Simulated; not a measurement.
# O: trial inputs, part 2 of 2

The task: vary one input for O at random, run each variation, and where one fails, undo its changes one group at a time.

DFT PBE, scalar-relativistic, plane waves, PAW for the reference; the trials change it, as their inputs show. Earlier steps stand in the parts before.

These settings were drawn at random to show what each does; none of the numbers is a converged property of the crystal.

The input of step 2, to which the differences refer:

```yaml
crystal:
  lattice:
    - [1.4233490221, 0.821770941, 3.4083]
    - [-1.4233490221, 0.821770941, 3.4083]
    - [0.0, -1.6435418821, 3.4083]
  atoms:
    - { symbol: O, position: [0.0577, 0.0577, 0.0577] }
    - { symbol: O, position: [0.9423, 0.9423, 0.9423] }
basis:
  ecutwfc: 420
kpoints:
  mp_grid: { grid: [6, 6, 6] }
hamiltonian:
  xc: pbe
scf:
  occupations: { method: gaussian, width: 0.1 }
output:
  forces: true
  stress: true
  eigenvalues: true
```

### Step 9. Trial 7

The input, input.yaml:

```yaml
crystal:
  lattice:
    - [1.5284884394, 0.8504789122, 3.5455189105]
    - [-1.379094311, 0.7690252477, 3.5027692312]
    - [0.0041561216, -1.6249671582, 3.5254612475]
  atoms:
    - { symbol: O, position: [0.0577, 0.0577, 0.0577] }
    - { symbol: O, position: [0.9423, 0.9423, 0.9423] }
basis:
  ecutwfc: 420
kpoints:
  mp_grid: { grid: [5, 2, 6] }
  band_path: { path: [[0, 0, 0], [0.5, 0, 0], [0.5, 0.5, 0.5]], npoints: 8 }
hamiltonian:
  xc: pbe
scf:
  occupations: { method: gaussian, width: 0.1 }
  lower_state_search: "off"
  max_iter: 30
  convergence: { dr2_threshold: "1e-9 eV" }
output:
  forces: true
  stress: true
  eigenvalues: true
```

Run with:

```sh
> dft run input.yaml --threads 1 --pin off --max-ram 1331MiB --backend cpu --events-out ev --progress --plain --runs-dir out
```

Log, cut to the lines that bear on the results:

```text
Warning: output.stress: scf.convergence.dr2_threshold = 1e-9 eV is looser than the 2e-10 eV advised for a printed stress (1e-10 eV for each atom of the cell: 2). What an SCF threshold leaves in a stress goes as its square root, and in the free energy as the threshold itself, and one [...]
Warning: RAYON_NUM_THREADS=1 ignored (pool sized by the plan → 1); use --threads N
[...]
Pseudopotentials: kind: paw
Pseudopotential: O, paw, valence charge 6, recommended cutoff 420 eV (normal), O.paw
Functional definition: PBE
[...]
Crystal: 2 atoms, lattice volume = 24.925 Å³
Basis set: ecut = 420 eV, 489 PW (Γ), exchange–correlation on 54×54×54 points (8 copies of the dense FFT grid, shifted against one another)
Bands: 10, of which v1, the nominal top of the filled ones, is band 6 counted from 1 (5 counted from 0)
Symmetry: 2 space group operations
Space group: P-1 (ITA 2), of the structure as read, at distance tolerance 2.9e-5 Å
k-points: 32 of 60
[...]
SCF iter   1: F=—  HF=-1129.484387 eV  |F-HF|=—  |Δ(HF+E_count)|=         —  Δρ=6.56e-3  dr2=7.45e-3  ethr=1.77e-3  ⟨swp⟩=5.4  Hψ=1938  notcnv=0
[...]
SCF iter   7: F=-1129.483359 eV  HF=-1129.483359 eV  |F-HF|=1.07e-9  |Δ(HF+E_count)|=  5.84e-10  Δρ=1.96e-6  dr2=4.14e-10  ethr=8.33e-12  ⟨swp⟩=2.6  Hψ=1237  notcnv=0
[...]
NSCF: frozen V_eff on 17 k-points
SCF converged after 7 iterations
Free energy (F): -1129.483359 eV
[...]
E sigma→0 (E₀):  -1129.477524 eV
Entropy (-TS):   -0.011669 eV (-5.835 meV/atom)
Fermi energy:    1.710712 eV
[...]
--- Forces (eV/Å), atoms counted from 1 ---
  atom   1  O     -0.06586119    -0.00505612    -0.49828921
  atom   2  O      0.06586119     0.00505612     0.49828921
[...]
--- Stress (GPa, compression-positive) ---
       -5.418472       0.708727      -1.203788
        0.708727      -6.150716       0.067676
       -1.203787       0.067676       2.157667
  P = ⅓ Tr σ = -3.1372 GPa (-31.372 kbar)
--- Band table (eV; the first three rows and the last of 32) ---
  k-point 0: bands = ["-25.0408", "-12.2690", "-6.8708", "-4.1939", "-3.9792", "2.2455", "2.3924", "10.1725", "12.4204", "16.4432"]
[...]
```

Run time: 2.3 s. Hardware: 1 thread of an x86-64 CPU, shared host; peak memory 0.27 GiB.

The run converges in 7 SCF iterations on 32 irreducible k-points: energy 23.7 meV per atom below the reference, pressure -3.14 GPa, largest force 0.503 eV/Å, no gap on the mesh. It warns that the typed SCF threshold is loose for the stress.

### Step 10. Trial 8

input.yaml: that of step 2 with these lines changed.

```diff
@@ -9,12 +9,16 @@
 basis:
-  ecutwfc: 420
+  ecutwfc: 500
 kpoints:
-  mp_grid: { grid: [6, 6, 6] }
+  mp_grid: { grid: [3, 3, 3] }
 hamiltonian:
-  xc: pbe
+  xc: r2scan
 scf:
   occupations: { method: gaussian, width: 0.1 }
+  mixing: { ndim: 2 }
+  initial_density: { chi_scale: 0, normalization: atom }
+  eigensolver: { kind: lobpcg }
+  max_iter: 65
 output:
-  forces: true
-  stress: true
+  forces: false
+  stress: false
   eigenvalues: true
```

Run with:

```sh
> dft run input.yaml --threads 1 --pin off --max-ram 1331MiB --backend cpu --events-out ev --progress --plain --runs-dir out
```

Log:

```text
Error: YAML parse error: error: line 19 column 24: unknown variant `lobpcg`, expected one of auto, dense, davidson, support_functions
  --> <input>:19:24
   |
17 |   mixing: { ndim: 2 }
18 |   initial_density: { chi_scale: 0, normalization: atom }
19 |   eigensolver: { kind: lobpcg }
   |                        ^ unknown variant `lobpcg`, expected one of auto, dense, davidson, support_functions
20 |   max_iter: 65
21 | output:
   |
```

Wall time 0.04 s (1 thread, shared host); peak memory 0.05 GiB.

The program refuses the input.

### Step 11. Trial 8, with the solver set back

input.yaml: that of step 10 with these lines changed.

```diff
@@ -18,3 +18,2 @@
   initial_density: { chi_scale: 0, normalization: atom }
-  eigensolver: { kind: lobpcg }
   max_iter: 65
```

Run with:

```sh
> dft run input.yaml --threads 1 --pin off --max-ram 1331MiB --backend cpu --events-out ev --progress --plain --runs-dir out
```

Log, cut to the lines that bear on the results:

```text
[...]
SCF converged after 9 iterations
Free energy (F): -1131.200216 eV
[...]
E sigma→0 (E₀):  -1131.193287 eV
Entropy (-TS):   -0.013858 eV (-6.929 meV/atom)
Fermi energy:    1.734633 eV
[...]
--- Band table (eV; the first three rows and the last of 6) ---
  k-point 0: bands = ["-27.3306", "-12.9044", "-7.4882", "-4.8502", "-4.8502", "2.6263", "2.6263", "10.9119", "14.5794", "17.9066"]
[...]
```

Wall time 3.8 s (1 thread of an x86-64 CPU, shared host); peak memory 0.31 GiB.

The run converges in 9 SCF iterations on 6 irreducible k-points: no gap on the mesh.

### Step 12. Results

This closing draws on all 2 parts.

```
trial                                                                                                 keys drawn  first outcome    set back  last run, energy against the reference (per atom)  its CPU time
    1                the wavefunction cutoff, the SCF limits, the k-points, the mixing, the task, the functional      converged        none                                                n/a          11 s
    2                                                    the SCF limits, the k-points, the occupations, the task      converged        none                                           28.4 meV          13 s
    3                                                                              the k-points, the occupations      converged        none                                           6.69 meV         2.9 s
    4                                                       the structure, the wavefunction cutoff, the k-points      converged        none                                            130 meV         6.8 s
    5                the structure, the dispersion correction, the wavefunction cutoff, the k-points, the mixing      converged        none                                                n/a         1.6 s
    6  the dispersion correction, the wavefunction cutoff, the k-points, the mixing, the search for lower states      converged        none                                                n/a         1.2 s
    7                         the structure, the SCF limits, the k-points, the search for lower states, the task      converged        none                                          -23.7 meV         2.2 s
    8                                    the k-points, the mixing, the outputs asked, the solver, the functional        refused  the solver                                                n/a         3.8 s
```

Of the 8 drawn inputs in this table 7 converged at once. Energies (at zero smearing) are compared only where functional, U, dispersion, potentials, charge, fields and number of atoms are the reference's. The inputs are trials, many of them unsound on purpose. Their numbers show the effect of the settings and aren't properties of the material.
